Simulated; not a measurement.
# CHFInNO: a spread of methods and bases, part 2 of 2

Gaussian basis; the settings change from run to run.

### 7 wB97X/def2-TZVPD

Set apart from the defaults: relativity set to none.

File in.yaml:

```yaml
crystal:
  periodic: [false, false, false]
  atoms:
    - {symbol: N, position_ang: [0.862796, -2.346569, -1.070251]}
    - {symbol: C, position_ang: [0.415743, -1.611440, -0.294893]}
    - {symbol: O, position_ang: [-0.079410, -0.840645, 0.583696]}
    - {symbol: In, position_ang: [-0.378491, 1.156073, 0.411061]}
    - {symbol: F, position_ang: [0.230600, 1.665632, -1.335710]}
    - {symbol: H, position_ang: [-1.051229, 1.976939, 1.706096]}
basis:
  gaussian: {orbitals: def2-TZVPD}
hamiltonian: {xc: {name: wB97X}, pseudopotentials: {relativity: none}}
output: {forces: true}
```

Started as:

```bash
dft run in.yaml --threads 2 --pin off --events-out ev --progress --plain --max-ram 4352MiB
```

What it wrote:

```text
Functional definition: wB97X
  name "wB97X"
  cite "Chai & Head-Gordon, J. Chem. Phys. 128, 084106 (2008) doi:10.1063/1.2834918"
  cite "Becke, J. Chem. Phys. 107, 8554 (1997) doi:10.1063/1.475007"
  parameter omega = 0.3/bohr
  parameter cx = 0.157706
  parameter cx1 = 0.726479
  parameter cx2 = 1.04760
  parameter cx3 = -5.70635
  parameter cx4 = 13.2794
  parameter css1 = -4.33879
  parameter css2 = 18.2308
  parameter css3 = -31.7430
  parameter css4 = 17.2901
  parameter cos1 = 2.37031
  parameter cos2 = -11.3995
  parameter cos3 = 6.58405
  parameter cos4 = -3.78132
  # The coefficients of nought are those of the uniform gas.
  exchange = spin_sum(e_x_unif_sr(omega)*poly(b97_u_x, 1 - cx, cx1, cx2, cx3, cx4)) + cx*exact_x_sr(omega)
      + exact_x_lr(omega)
  correlation = spin_sum(e_c_pw_same_spin*poly(b97_u_same, 1, css1, css2, css3, css4))
      + integral(e_c_pw_opposite_spin*poly(b97_u_opposite, 1, cos1, cos2, cos3, cos4))
1263 factors; their error is unknown
353 factors; integrals over basis functions are off by at most 2.4e-5 eV
mean field evaluation 1: about -12475.1597 eV, gradient 6.7e1 eV
mean field evaluation 2: about -12470.9791 eV, gradient 8.9e1 eV
mean field evaluation 4: about -12483.3546 eV, gradient 4.3e0 eV
mean field evaluation 8: about -12483.3767 eV, gradient 3.1e-1 eV
mean field evaluation 16: about -12483.4123 eV, gradient 2.6e-4 eV
mean field -12483.41229387 eV, -458.7569402388 hartree, gradient 4.6e-5 eV, S^2 0.000000; 0 other end points of the search recorded, 0 dependent functions left out
the calculation of the forces begins
reference -12483.41224567 eV, -458.7569384678 hartree; 26, 26 occupied and 193, 193 virtual orbitals, 1263 factors
Total energy: -12483.41224567 eV, -458.7569384678 hartree
Atom 0 at     0.862796    -2.346569    -1.070251 Å, force    -0.156081     0.270648     0.264449 eV/Å
Atom 1 at     0.415743    -1.611440    -0.294893 Å, force     0.258644    -0.453034    -0.435932 eV/Å
Atom 2 at    -0.079410    -0.840645     0.583696 Å, force    -0.100413     0.195495     0.160029 eV/Å
Atom 3 at    -0.378491     1.156073     0.411061 Å, force    -0.051437    -0.020997     0.137548 eV/Å
Atom 4 at     0.230600     1.665632    -1.335710 Å, force     0.026938     0.026653    -0.079222 eV/Å
Atom 5 at    -1.051229     1.976939     1.706096 Å, force     0.022349    -0.018765    -0.046872 eV/Å
Dipole moment:    -0.600743     1.139870     0.970891 e Å
```

Wall time 16 s (2 threads of Arm Neoverse V1, shared host); peak memory 0.72 GiB.

Largest force 0.680 eV/Å, dipole 7.75 D.

### 8 wB97/def2-SVPD

This run has atoms shaken by 0.08 Å, a point charge of 0.50 e beside it.

File in.yaml:

```yaml
crystal:
  periodic: [false, false, false]
  atoms:
    - {symbol: N, position_ang: [0.765060, -2.241852, -0.905485]}
    - {symbol: C, position_ang: [0.373573, -1.560973, -0.271527]}
    - {symbol: O, position_ang: [-0.135171, -0.745467, 0.513659]}
    - {symbol: In, position_ang: [-0.379068, 1.009167, 0.425792]}
    - {symbol: F, position_ang: [0.222264, 1.792194, -1.332535]}
    - {symbol: H, position_ang: [-1.037573, 1.904267, 1.798120]}
basis:
  gaussian: {orbitals: def2-SVPD, point_charges: [{charge: 0.50, position_ang: [4.525, -0.607, -0.275]}]}
hamiltonian: {xc: {name: wB97}}
output: {forces: true}
```

Launched as before.

What it wrote:

```text
Functional definition: wB97
  name "wB97"
  cite "Chai & Head-Gordon, J. Chem. Phys. 128, 084106 (2008) doi:10.1063/1.2834918"
  cite "Becke, J. Chem. Phys. 107, 8554 (1997) doi:10.1063/1.475007"
  parameter omega = 0.4/bohr
  parameter cx1 = 1.13116
  parameter cx2 = -2.74915
  parameter cx3 = 12.0900
  parameter cx4 = -5.71642
  parameter css1 = -2.55352
  parameter css2 = 11.8926
  parameter css3 = -26.9452
  parameter css4 = 17.0927
  parameter cos1 = 3.99051
  parameter cos2 = -17.0066
  parameter cos3 = 1.07292
  parameter cos4 = 8.88211
  # The coefficients of nought are those of the uniform gas.
  exchange = spin_sum(e_x_unif_sr(omega)*poly(b97_u_x, 1, cx1, cx2, cx3, cx4)) + exact_x_lr(omega)
  correlation = spin_sum(e_c_pw_same_spin*poly(b97_u_same, 1, css1, css2, css3, css4))
      + integral(e_c_pw_opposite_spin*poly(b97_u_opposite, 1, cos1, cos2, cos3, cos4))
1131 factors; their error is unknown
498 factors; integrals over basis functions are off by at most 3.3e-5 eV
mean field evaluation 1: about -12464.8912 eV, gradient 6.2e1 eV
mean field evaluation 2: about -12463.2910 eV, gradient 7.7e1 eV
mean field evaluation 4: about -12472.5136 eV, gradient 3.1e0 eV
mean field evaluation 8: about -12472.5240 eV, gradient 3.2e-2 eV
mean field evaluation 16: about -12472.4804 eV, gradient 8.5e-5 eV
mean field -12472.48040527 eV, -458.3552007430 hartree, gradient 8.5e-5 eV, S^2 0.000000; 0 other end points of the search recorded, 0 dependent functions left out
the calculation of the forces begins
reference -12472.48039076 eV, -458.3552002094 hartree; 26, 26 occupied and 100, 100 virtual orbitals, 1131 factors
Total energy: -12472.48039076 eV, -458.3552002094 hartree
Atom 0 at     0.765060    -2.241852    -0.905485 Å, force    12.395381   -20.948082   -19.535564 eV/Å
Atom 1 at     0.373573    -1.560973    -0.271527 Å, force   -10.987174    18.349444    17.425356 eV/Å
Atom 2 at    -0.135171    -0.745467     0.513659 Å, force     0.032197    -5.450524     2.125961 eV/Å
Atom 3 at    -0.379068     1.009167     0.425792 Å, force    -1.687938     9.068856     0.118567 eV/Å
Atom 4 at     0.222264     1.792194    -1.332535 Å, force    -0.163155    -0.516618     0.875591 eV/Å
Atom 5 at    -1.037573     1.904267     1.798120 Å, force     0.420790    -0.433894    -0.930849 eV/Å
Dipole moment:    -0.624569     0.627627     0.961041 e Å
```

Run time: 7 s. Hardware: 2 threads of Arm Neoverse V1, shared host.

Largest force 31.211 eV/Å, dipole 6.28 D.

### 9 BLYP/def2-mTZVP

Set apart from the defaults: charge +1, multiplicity 2, D3(BJ) with three-body dispersion.

File in.yaml:

```yaml
crystal:
  periodic: [false, false, false]
  atoms:
    - {symbol: N, position_ang: [0.862796, -2.346569, -1.070251]}
    - {symbol: C, position_ang: [0.415743, -1.611440, -0.294893]}
    - {symbol: O, position_ang: [-0.079410, -0.840645, 0.583696]}
    - {symbol: In, position_ang: [-0.378491, 1.156073, 0.411061]}
    - {symbol: F, position_ang: [0.230600, 1.665632, -1.335710]}
    - {symbol: H, position_ang: [-1.051229, 1.976939, 1.706096]}
basis:
  gaussian: {orbitals: def2-mTZVP}
total_charge: 1
magnetization: {spin_polarized: true, initial_magnetization: 1}
hamiltonian: {xc: {name: BLYP}, dispersion: d3bjatm}
output: {forces: true}
```

Same command.

What it wrote:

```text
Functional definition: BLYP
  name "BLYP"
  cite "Becke, Phys. Rev. A 38, 3098 (1988) doi:10.1103/PhysRevA.38.3098"
  cite "Lee, Yang & Parr, Phys. Rev. B 37, 785 (1988) doi:10.1103/PhysRevB.37.785"
  parameter beta = 0.0042
  parameter a = 0.04918
  parameter b = 0.132
  parameter c = 0.2533
  parameter d = 0.349
  exchange = b88_x(beta = beta)
  correlation = lyp_c(a = a, b = b, c = c, d = d)
1025 factors; their error is unknown
mean field evaluation 1: about -12439.3336 eV, gradient 8.8e1 eV
mean field evaluation 2: about -11936.5435 eV, gradient 2.6e2 eV
mean field evaluation 4: about -12438.4250 eV, gradient 8.5e1 eV
mean field evaluation 8: about -12471.2646 eV, gradient 5.6e0 eV
mean field evaluation 16: about -12471.4801 eV, gradient 2.3e-1 eV
mean field evaluation 32: about -12471.4702 eV, gradient 5.4e-3 eV
mean field evaluation 64: about -12471.4702 eV, gradient 1.6e-3 eV
mean field evaluation 96: about -12471.3237 eV, gradient 8.0e-1 eV
mean field -12471.47020294 eV, -458.3180764921 hartree, gradient 4.3e-8 eV, S^2 0.753761; 8 other end points of the search recorded, 0 dependent functions left out
the calculation of the forces begins
reference -12471.47056286 eV, -458.3180897189 hartree; 26, 25 occupied and 94, 95 virtual orbitals, 1025 factors
Total energy: -12471.70147644 eV, -458.3265756362 hartree
Atom 0 at     0.862796    -2.346569    -1.070251 Å, force     2.182494    -3.561312    -3.767212 eV/Å
Atom 1 at     0.415743    -1.611440    -0.294893 Å, force    -2.894997     4.391499     5.090922 eV/Å
Atom 2 at    -0.079410    -0.840645     0.583696 Å, force     1.281970    -3.702025    -1.417625 eV/Å
Atom 3 at    -0.378491     1.156073     0.411061 Å, force    -0.872171     3.052136     0.789703 eV/Å
Atom 4 at     0.230600     1.665632    -1.335710 Å, force     0.414010    -0.120178    -0.972457 eV/Å
Atom 5 at    -1.051229     1.976939     1.706096 Å, force    -0.111306    -0.060120     0.276669 eV/Å
Dipole moment:    -0.176748    -0.333456     0.596094 e Å
```

Run time: 36 s. Hardware: 2 threads of Arm Neoverse V1, shared host.

Largest force 7.320 eV/Å, ⟨S²⟩ 0.754.

### 10 r2SCANh/x2c-TZVPPall

This run has a grid of angular degree 23, D4 dispersion, the search for lower states set to off.

in.yaml, as its differences from that of step 9:

```diff
@@ -10,6 +10,4 @@
 basis:
-  gaussian: {orbitals: def2-mTZVP}
-total_charge: 1
-magnetization: {spin_polarized: true, initial_magnetization: 1}
-hamiltonian: {xc: {name: BLYP}, dispersion: d3bjatm}
-output: {forces: true}
+  gaussian: {orbitals: x2c-TZVPPall, final_grid: {core_spheres: 8, valence_spheres: 7, degree: 23}}
+hamiltonian: {xc: {name: r2SCANh}, dispersion: d4}
+scf: {lower_state_search: off}
```

The command is unchanged.

What it wrote:

```text
Functional definition: r2SCANh
  name "r2SCANh"
  cite "Bursch, Neugebauer, Ehlert & Grimme, J. Chem. Phys. 156, 134105 (2022) doi:10.1063/5.0086040"
  cite "Furness, Kaplan, Ning, Perdew & Sun, J. Phys. Chem. Lett. 11, 8208 (2020) doi:10.1021/acs.jpclett.0c02405"
  cite "Furness, Kaplan, Ning, Perdew & Sun, J. Phys. Chem. Lett. 11, 9248 (2020) doi:10.1021/acs.jpclett.0c03077"
  parent r2scan
  parameter a = 0.1
  parameter k0 = 0.174
  parameter k1 = 0.065
  parameter a1 = 4.9479
  exchange = (1 - a)*r2scan_x(k0 = k0, k1 = k1, a1 = a1) + a*exact_x
  correlation = r2scan_c
these checks for a lower state are left out or cut short: stability, starts, cluster_reference, orbital_swaps, neighbouring_geometries, increment
1331 factors; their error is unknown
mean field evaluation 1: about -167333.4938 eV, gradient 7.3e1 eV
mean field evaluation 2: about -167235.5085 eV, gradient 1.9e2 eV
mean field evaluation 4: about -167341.5489 eV, gradient 2.9e1 eV
mean field evaluation 8: about -167343.0634 eV, gradient 4.7e-1 eV
mean field evaluation 16: about -167343.2221 eV, gradient 1.0e-4 eV
mean field -167343.22206771 eV, -6149.7499816785 hartree, gradient 6.7e-6 eV, S^2 0.000000; 0 other end points of the search recorded, 0 dependent functions left out
reference -167343.22208010 eV, -6149.7499821337 hartree; 40, 40 occupied and 158, 158 virtual orbitals, 1331 factors
Total energy: -167343.25220015 eV, -6149.7510890251 hartree
Relativity: scalar
Checks for a lower state left out: stability, starts, cluster_reference, orbital_swaps, neighbouring_geometries, increment
```

Run time: 3.6 s. Hardware: 2 threads of Arm Neoverse V1, shared host; peak memory 0.42 GiB.

### 11 The runs in one table

| level | charge | multiplicity | geometry | functions | energy (eV) | time |
| --- | --- | --- | --- | --- | --- | --- |
| HSE06/def2-TZVP | 0 | 1 | relaxed | 180 | -12476.005 | 3.2 s |
| wB97X/def2-TZVP | 0 | 1 | relaxed, point charge | 180 | -12483.468 | 11 s |
| B2GP-PLYP/def2-TZVPP | 0 | 1 | relaxed | 188 | -12470.981 | 20 s |
| B2GP-PLYP/def2-TZVPP | 0 | 1 | relaxed | 188 | -12470.981 | 7.5 s |
| SVWN5/def2-TZVP | 0 | 1 | relaxed | 180 | -12422.822 | 12 s |
| wB97X/def2-TZVPD | 0 | 1 | relaxed | 219 | -12483.412 | 16 s |
| wB97/def2-SVPD | 0 | 1 | shaken, point charge | 126 | -12472.480 | 7 s |
| BLYP/def2-mTZVP | 1 | 2 | relaxed | 120 | -12471.701 | 36 s |
| r2SCANh/x2c-TZVPPall | 0 | 1 | relaxed | 198 | -167343.252 | 3.6 s |

### 12 Results

This closing draws on all 2 parts.

```
                                         quantity                   value
                                             runs                       9
                                         quickest  HSE06/def2-TZVP, 3.2 s
                                          slowest   BLYP/def2-mTZVP, 36 s
spread of total energies, same state and geometry             154920.4 eV
                  dipole, same state and geometry          7.45 to 7.75 D
```

In words: BLYP/def2-mTZVP took 11 times as long as HSE06/def2-TZVP. The jobs differ in tasks and options as well as level. Total energies at one charge and spin differ by 154920 eV between levels, so only differences within one level mean anything. Some of these runs are scalar-relativistic and others not, which shifts the totals of all-electron atoms past neon by eV; core potentials, where a basis has them, take the core out of the total altogether. At the PBE0-D4/def2-TZVP geometry and in the same state, runs without warnings or point charges leave forces up to 1.01 eV/Å (SVWN5/def2-TZVP).
